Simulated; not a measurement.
# AsH₃ (singlet): correlated methods under varied settings

Aim: run AsH₃ (singlet) at one geometry under a spread of methods and options, and see what each costs and gives.

Program: an electronic-structure code, Gaussian basis. Level of theory: the settings change from run to run. These are calculated values, not measurements.

21 further runs of the same task are left out: 7 for a known fault of the program, 5 that didn't finish, 9 set aside as unsound or not needed. Runs told in other sessions of the task aren't counted.

### 1 The system

The geometry is a PBE0/def2-TZVPD stationary point (not a proven minimum) of the parent state, kept for this charge and spin. No spin-orbit coupling is included. The filled d shell of As may be among the frozen orbitals whatever the setting's name suggests.

4 atoms, charge 0, spin multiplicity 1.

Atoms are counted from 1 here; the program's logs count them from 0.

Bond lengths: As1–H2 1.553 Å, As1–H3 1.553 Å, As1–H4 1.553 Å. Angles: H2–As1–H3 94.1°, H2–As1–H4 94.1°, H3–As1–H4 94.1°.

### 2 CCSD on RHF/6-31G

The input, in.yaml:

```yaml
crystal:
  periodic: [false, false, false]
  atoms:
    - {symbol: As, position_ang: [0.000876, 0.001210, -0.032186]}
    - {symbol: H, position_ang: [1.290149, -0.018626, 0.833597]}
    - {symbol: H, position_ang: [-0.688608, 1.100075, 0.821809]}
    - {symbol: H, position_ang: [-0.666628, -1.171365, 0.737039]}
basis:
  gaussian: {orbitals: 6-31G}
magnetization: {spin_polarized: false}
correlation: {method: ccsd, electrons: all}
```

Run with:

```console
dft run in.yaml --threads 1 --pin off --events-out ev --progress --plain --max-ram 2393MiB
```

Output:

```text
Functional definition: HF
  name "HF"
  cite "Fock, Z. Phys. 61, 126 (1930) doi:10.1007/BF01340294"
  parent pbe
  exchange = exact_x
  correlation = 0
349 factors; integrals over basis functions are off by at most 2.9e-4 eV
mean field evaluation 1: about -60832.2037 eV, gradient 7.9e0 eV
mean field evaluation 2: about -60832.2398 eV, gradient 8.1e0 eV
mean field evaluation 4: about -60832.5775 eV, gradient 4.0e-1 eV
mean field evaluation 8: about -60832.5786 eV, gradient 4.2e-4 eV
mean field evaluation 16: about -60832.5786 eV, gradient 2.5e-6 eV
mean field -60832.57858216 eV, -2235.5560290918 hartree, gradient 2.5e-6 eV, S^2 0.000000; 0 other end points of the search recorded, 0 dependent functions left out
reference -60832.57858216 eV, -2235.5560290918 hartree; 18, 18 occupied and 17, 17 virtual orbitals, 349 factors
second order -7.24767226 eV of doubles, -0.00000000 eV of singles
cycle   1  -7.02922527 eV  change    2.2e-1 eV  update   6.0e-2
cycle   2  -7.35768922 eV  change   -3.3e-1 eV  update   2.3e-2
cycle   3  -7.34501474 eV  change    1.3e-2 eV  update   7.8e-3
cycle   4  -7.34324232 eV  change    1.8e-3 eV  update   2.3e-3
cycle   5  -7.34642425 eV  change   -3.2e-3 eV  update   6.1e-4
cycle   6  -7.34590925 eV  change    5.2e-4 eV  update   2.1e-4
cycle   7  -7.34571456 eV  change    1.9e-4 eV  update   5.7e-5
cycle   8  -7.34578019 eV  change   -6.6e-5 eV  update   1.4e-5
cycle   9  -7.34577461 eV  change    5.6e-6 eV  update   2.6e-6
Total energy: -60839.92435677 eV, -2235.8259813294 hartree
```

Wall time 0.51 s (1 thread of Arm Neoverse V1, shared host).

From the report: correlation -7.3458 eV; T1 0.005; largest double amplitude 0.06.

### 3 BCCD(T) on RHF/6-31G*

in.yaml: that of step 2 with these lines changed.

```diff
@@ -8,4 +8,5 @@
 basis:
-  gaussian: {orbitals: 6-31G}
+  gaussian: {orbitals: "6-31G*"}
 magnetization: {spin_polarized: false}
-correlation: {method: ccsd, electrons: all}
+correlation: {method: bccd_t, electrons: valence}
+scf: {lower_state_search: light}
```

Launched as before.

Output, cut to the lines that bear on the results:

```text
Functional definition: HF
  name "HF"
  cite "Fock, Z. Phys. 61, 126 (1930) doi:10.1007/BF01340294"
  parent pbe
[...]
427 factors; integrals over basis functions are off by at most 5.3e-4 eV
[...]
mean field -60834.54588096 eV, -2235.6283259891 hartree, gradient 9.0e-6 eV, S^2 0.000000; 0 other end points of the search recorded, 0 dependent functions left out
9 core orbitals not correlated: weight in the atoms' cores, before any rotation towards them, 1.000 or more for the frozen orbitals, at most 0.000 for the correlated occupied ones
reference -60834.54588096 eV, -2235.6283259891 hartree; 9, 9 occupied and 23, 23 virtual orbitals, 427 factors
second order -7.18372602 eV of doubles, -0.00000000 eV of singles
cycle   1  -7.19447386 eV  change   -1.1e-2 eV  update   6.8e-2
[...]
cycle   9  -7.50683030 eV  change    3.6e-6 eV  update   3.9e-6
perturbative correction -0.14701200 eV, -0.0054025915 hartree
Total energy: -60842.19972326 eV, -2235.9095995056 hartree
```

It took 0.63 s on 1 thread of Arm Neoverse V1, shared host.

From the report: correlation -7.6538 eV; largest double amplitude 0.05.

### 4 BCCD(T) on RHF/6-31G

in.yaml: that of step 3 with these lines changed.

```diff
@@ -8,5 +8,6 @@
 basis:
-  gaussian: {orbitals: "6-31G*"}
+  gaussian: {orbitals: 6-31G}
 magnetization: {spin_polarized: false}
-correlation: {method: bccd_t, electrons: valence}
+correlation: {method: bccd_t, electrons: all}
 scf: {lower_state_search: light}
+output: {forces: true}
```

The command is unchanged.

Output, cut to the lines that bear on the results:

```text
Functional definition: HF
  name "HF"
  cite "Fock, Z. Phys. 61, 126 (1930) doi:10.1007/BF01340294"
  parent pbe
[...]
349 factors; integrals over basis functions are off by at most 2.9e-4 eV
[...]
mean field -60832.57858216 eV, -2235.5560290918 hartree, gradient 2.5e-6 eV, S^2 0.000000; 0 other end points of the search recorded, 0 dependent functions left out
reference -60832.57858216 eV, -2235.5560290918 hartree; 18, 18 occupied and 17, 17 virtual orbitals, 349 factors
second order -7.24767226 eV of doubles, -0.00000000 eV of singles
cycle   1  -7.01611963 eV  change    2.3e-1 eV  update   6.0e-2
[...]
cycle   9  -7.33786210 eV  change   -1.1e-6 eV  update   2.6e-6
perturbative correction -0.09838456 eV, -0.0036155659 hartree
[...]
Total energy: -60840.01482882 eV, -2235.8293061160 hartree
Atom 0 at     0.000876     0.001210    -0.032186 Å, force    -0.001569    -0.002168     0.057690 eV/Å
Atom 1 at     1.290149    -0.018626     0.833597 Å, force    -0.064377     0.000162    -0.021017 eV/Å
Atom 2 at    -0.688608     1.100075     0.821809 Å, force     0.033518    -0.055185    -0.020434 eV/Å
Atom 3 at    -0.666628    -1.171365     0.737039 Å, force     0.032429     0.057191    -0.016240 eV/Å
Dipole moment:    -0.004283    -0.005917     0.157438 e Å
```

It took 2.6 s on 1 thread of Arm Neoverse V1, shared host.

From the report: correlation -7.4362 eV; largest double amplitude 0.06.

### 5 HF/aug-cc-pVDZ

in.yaml: that of step 4 with these lines changed.

```diff
@@ -8,6 +8,6 @@
 basis:
-  gaussian: {orbitals: 6-31G}
+  gaussian: {orbitals: aug-cc-pVDZ}
 magnetization: {spin_polarized: false}
-correlation: {method: bccd_t, electrons: all}
-scf: {lower_state_search: light}
-output: {forces: true}
+hamiltonian: {xc: hf}
+accuracy: high
+output: {orbitals: {seedname: orbitals}}
```

The command is unchanged.

Output:

```text
Functional definition: HF
  name "HF"
  cite "Fock, Z. Phys. 61, 126 (1930) doi:10.1007/BF01340294"
  parent pbe
  exchange = exact_x
  correlation = 0
1251 factors; integrals over basis functions are off by at most 4.5e-9 eV
mean field evaluation 1: about -60841.4356 eV, gradient 8.3e0 eV
mean field evaluation 2: about -60841.4388 eV, gradient 8.3e0 eV
mean field evaluation 4: about -60841.9101 eV, gradient 6.6e-1 eV
mean field evaluation 8: about -60841.9136 eV, gradient 6.3e-6 eV
mean field -60841.91357407 eV, -2235.8990837170 hartree, gradient 3.0e-8 eV, S^2 0.000000; 0 other end points of the search recorded, 0 dependent functions left out
reference -60841.91357407 eV, -2235.8990837170 hartree; 18, 18 occupied and 45, 45 virtual orbitals, 1251 factors
Total energy: -60841.91357407 eV, -2235.8990837170 hartree
```

Run time: 1.4 s. Hardware: 1 thread of Arm Neoverse V1, shared host.

### 6 MP2 on UHF/def2-SVP

in.yaml: that of step 5 with these lines changed.

```diff
@@ -8,6 +8,4 @@
 basis:
-  gaussian: {orbitals: aug-cc-pVDZ}
-magnetization: {spin_polarized: false}
-hamiltonian: {xc: hf}
-accuracy: high
-output: {orbitals: {seedname: orbitals}}
+  gaussian: {orbitals: def2-SVP}
+magnetization: {spin_polarized: true, initial_magnetization: 0}
+correlation: {method: mp2, electrons: outside_noble_gas}
```

Same command.

Output:

```text
Functional definition: HF
  name "HF"
  cite "Fock, Z. Phys. 61, 126 (1930) doi:10.1007/BF01340294"
  parent pbe
  exchange = exact_x
  correlation = 0
472 factors; integrals over basis functions are off by at most 9.9e-4 eV
mean field evaluation 1: about -60834.7021 eV, gradient 5.9e0 eV
mean field evaluation 2: about -60834.7086 eV, gradient 5.9e0 eV
mean field evaluation 4: about -60835.1203 eV, gradient 3.7e-1 eV
mean field evaluation 8: about -60835.1231 eV, gradient 1.3e-4 eV
mean field -60835.12314491 eV, -2235.6495400479 hartree, gradient 2.1e-6 eV, S^2 0.000000; 0 other end points of the search recorded, 0 dependent functions left out
14 core orbitals not correlated: weight in the atoms' cores, before any rotation towards them, 1.000 or more for the frozen orbitals, at most 0.000 for the correlated occupied ones
reference -60835.12314491 eV, -2235.6495400479 hartree; 4, 4 occupied and 29, 29 virtual orbitals, 472 factors
second order -3.41315806 eV of doubles, -0.00000000 eV of singles
Total energy: -60838.53630297 eV, -2235.7749712929 hartree
```

It took 0.36 s on 1 thread of Arm Neoverse V1, shared host.

From the report: ⟨S²⟩ of the determinant 0.000 (pure singlet: 0.00).

### 7 NEVPT2(8,6)/cc-pVDZ

in.yaml: that of step 6 with these lines changed.

```diff
@@ -8,4 +8,4 @@
 basis:
-  gaussian: {orbitals: def2-SVP}
-magnetization: {spin_polarized: true, initial_magnetization: 0}
-correlation: {method: mp2, electrons: outside_noble_gas}
+  gaussian: {orbitals: cc-pVDZ}
+correlation: {method: sc_nevpt2, electrons: outside_noble_gas, active_space: {window: {electrons: 8, orbitals: 6}}}
+accuracy: high
```

Launched as before.

Output:

```text
Functional definition: HF
  name "HF"
  cite "Fock, Z. Phys. 61, 126 (1930) doi:10.1007/BF01340294"
  parent pbe
  exchange = exact_x
  correlation = 0
899 factors; integrals over basis functions are off by at most 4.5e-9 eV
mean field evaluation 1: about -60841.4500 eV, gradient 8.3e0 eV
mean field evaluation 2: about -60841.4545 eV, gradient 8.3e0 eV
mean field evaluation 4: about -60841.8665 eV, gradient 4.9e-1 eV
mean field evaluation 8: about -60841.8676 eV, gradient 3.7e-7 eV
mean field -60841.86757728 eV, -2235.8973933661 hartree, gradient 1.6e-8 eV, S^2 0.000000; 0 other end points of the search recorded, 0 dependent functions left out
reference -60841.86757728 eV, -2235.8973933661 hartree; 18, 18 occupied and 24, 24 virtual orbitals, 899 factors
state -60842.81060511 eV, -2235.9320489994 hartree
state -60842.81060511 eV, -2235.9320489994 hartree; corrected -60845.15607481 eV, -2236.0182434213 hartree
Total energy: -60845.15607481 eV, -2236.0182434213 hartree
```

Run time: 3 s. Hardware: 1 thread of Arm Neoverse V1, shared host.

From the report: 225 determinants; active occupations 2.00, 2.00, 1.97, 1.97, 0.03, 0.03.

### 8 BCCD(T) on UHF/6-31G*

in.yaml: that of step 7 with these lines changed.

```diff
@@ -8,4 +8,4 @@
 basis:
-  gaussian: {orbitals: cc-pVDZ}
-correlation: {method: sc_nevpt2, electrons: outside_noble_gas, active_space: {window: {electrons: 8, orbitals: 6}}}
-accuracy: high
+  gaussian: {orbitals: "6-31G*"}
+magnetization: {spin_polarized: true, initial_magnetization: 0}
+correlation: {method: bccd_t, electrons: outside_noble_gas}
```

The command is unchanged.

Output, cut to the lines that bear on the results:

```text
Functional definition: HF
  name "HF"
  cite "Fock, Z. Phys. 61, 126 (1930) doi:10.1007/BF01340294"
  parent pbe
[...]
427 factors; integrals over basis functions are off by at most 5.3e-4 eV
[...]
mean field -60834.54588096 eV, -2235.6283259891 hartree, gradient 6.3e-6 eV, S^2 0.000000; 1 other end points of the search recorded, 0 dependent functions left out
14 core orbitals not correlated: weight in the atoms' cores, before any rotation towards them, 1.000 or more for the frozen orbitals, at most 0.000 for the correlated occupied ones
reference -60834.54588096 eV, -2235.6283259891 hartree; 4, 4 occupied and 23, 23 virtual orbitals, 427 factors
second order -2.77356576 eV of doubles, -0.00000000 eV of singles
cycle   1  -3.27523370 eV  change   -5.0e-1 eV  update   6.0e-2
[...]
cycle   8  -3.48968458 eV  change    4.8e-6 eV  update   7.1e-6
perturbative correction -0.07987408 eV, -0.0029353185 hartree
Total energy: -60838.11543963 eV, -2235.7595048505 hartree
```

Run time: 0.9 s. Hardware: 1 thread of Arm Neoverse V1, shared host.

From the report: ⟨S²⟩ of the determinant 0.000 (pure singlet: 0.00); correlation -3.5696 eV; largest double amplitude 0.05.

### 9 CCSD on RHF/aug-cc-pVDZ

in.yaml: that of step 8 with these lines changed.

```diff
@@ -8,4 +8,5 @@
 basis:
-  gaussian: {orbitals: "6-31G*"}
-magnetization: {spin_polarized: true, initial_magnetization: 0}
-correlation: {method: bccd_t, electrons: outside_noble_gas}
+  gaussian: {orbitals: aug-cc-pVDZ}
+magnetization: {spin_polarized: false}
+correlation: {method: ccsd, electrons: outside_noble_gas}
+accuracy: high
```

Launched as before.

Output, cut to the lines that bear on the results:

```text
Functional definition: HF
  name "HF"
  cite "Fock, Z. Phys. 61, 126 (1930) doi:10.1007/BF01340294"
  parent pbe
[...]
1251 factors; integrals over basis functions are off by at most 4.5e-9 eV
[...]
mean field -60841.91357407 eV, -2235.8990837170 hartree, gradient 3.0e-8 eV, S^2 0.000000; 0 other end points of the search recorded, 0 dependent functions left out
14 core orbitals not correlated: weight in the atoms' cores, before any rotation towards them, 1.000 or more for the frozen orbitals, at most 0.000 for the correlated occupied ones
reference -60841.91357407 eV, -2235.8990837170 hartree; 4, 4 occupied and 45, 45 virtual orbitals, 1251 factors
second order -3.57063559 eV of doubles, -0.00000000 eV of singles
cycle   1  -4.13881807 eV  change   -5.7e-1 eV  update   5.9e-2
[...]
cycle  19  -4.35570912 eV  change  -1.2e-10 eV  update  3.8e-10
Total energy: -60846.26928320 eV, -2236.0591530749 hartree
```

It took 2.2 s on 1 thread of Arm Neoverse V1, shared host.

From the report: correlation -4.3557 eV; T1 0.013; largest double amplitude 0.04.

### 10 CCSD on RHF/cc-pVTZ-DK

in.yaml: that of step 9 with these lines changed.

```diff
@@ -8,5 +8,6 @@
 basis:
-  gaussian: {orbitals: aug-cc-pVDZ}
+  gaussian: {orbitals: cc-pVTZ-DK}
 magnetization: {spin_polarized: false}
-correlation: {method: ccsd, electrons: outside_noble_gas}
+correlation: {method: ccsd, electrons: valence}
 accuracy: high
+scf: {lower_state_search: off}
```

The command is unchanged.

Output, cut to the lines that bear on the results:

```text
Functional definition: HF
  name "HF"
  cite "Fock, Z. Phys. 61, 126 (1930) doi:10.1007/BF01340294"
  parent pbe
[...]
1357 factors; integrals over basis functions are off by at most 4.3e-9 eV
[...]
mean field -61518.42325845 eV, -2260.7603560632 hartree, gradient 9.1e-8 eV, S^2 0.000000; 0 other end points of the search recorded, 0 dependent functions left out
9 core orbitals not correlated: weight in the atoms' cores, before any rotation towards them, 1.000 or more for the frozen orbitals, at most 0.000 for the correlated occupied ones
reference -61518.42325845 eV, -2260.7603560632 hartree; 9, 9 occupied and 67, 67 virtual orbitals, 1357 factors
second order -6.37242428 eV of doubles, -0.00000000 eV of singles
cycle   1  -6.71448911 eV  change   -3.4e-1 eV  update   6.6e-2
[...]
cycle  18  -7.00321952 eV  change  -6.1e-10 eV  update   1.9e-9
Total energy: -61525.42647797 eV, -2261.0177196336 hartree
Relativity: scalar
Checks for a lower state left out: stability, starts, cluster_reference, orbital_swaps, neighbouring_geometries, increment
```

Wall time 4.6 s (1 thread of Arm Neoverse V1, shared host); peak memory 0.33 GiB.

From the report: correlation -7.0032 eV; T1 0.011; largest double amplitude 0.04.

### 11 The runs in one table

Where basis and cores are those of an earlier RCCSDT(Q)/aug-cc-pVDZ run (-60846.4102 eV), and the records show the same count of frozen orbitals and kind of state, the miss against it is given; a blank cell means that this couldn't be shown.

```
                  level         correlated  functions  energy (eV)  from RCCSDT(Q) (meV)    time
      CCSD on RHF/6-31G                all         35  -60839.9244                        0.51 s
  BCCD(T) on RHF/6-31G*            valence         41  -60842.1997                        0.63 s
   BCCD(T) on RHF/6-31G                all         35  -60840.0148                         2.6 s
         HF/aug-cc-pVDZ                            63  -60841.9136                4496.7   1.4 s
    MP2 on UHF/def2-SVP  outside noble gas         47  -60838.5363                        0.36 s
    NEVPT2(8,6)/cc-pVDZ  outside noble gas         42  -60845.1561                           3 s
  BCCD(T) on UHF/6-31G*  outside noble gas         41  -60838.1154                         0.9 s
CCSD on RHF/aug-cc-pVDZ  outside noble gas         63  -60846.2693                 141.0   2.2 s
 CCSD on RHF/cc-pVTZ-DK            valence         85  -61525.4265                         4.6 s
```

### 12 Outcome

| quantity | value |
| --- | --- |
| runs | 9 |
| quickest | MP2 on UHF/def2-SVP, 0.36 s |
| slowest | CCSD on RHF/cc-pVTZ-DK, 4.6 s |

**Reading.** Total energies in different bases, with other cores or another treatment of relativity can't be set against each other. «valence» and «outside noble gas» are the program's key words; the logs give how many orbitals each freezes, and for Ga to Kr the 3d shell needn't follow the word's plain sense. CCSD on RHF/cc-pVTZ-DK took 13 times as long as MP2 on UHF/def2-SVP; the jobs differ in more than the method. Hartree-Fock, CASSCF and CASCI lack dynamic correlation by design.
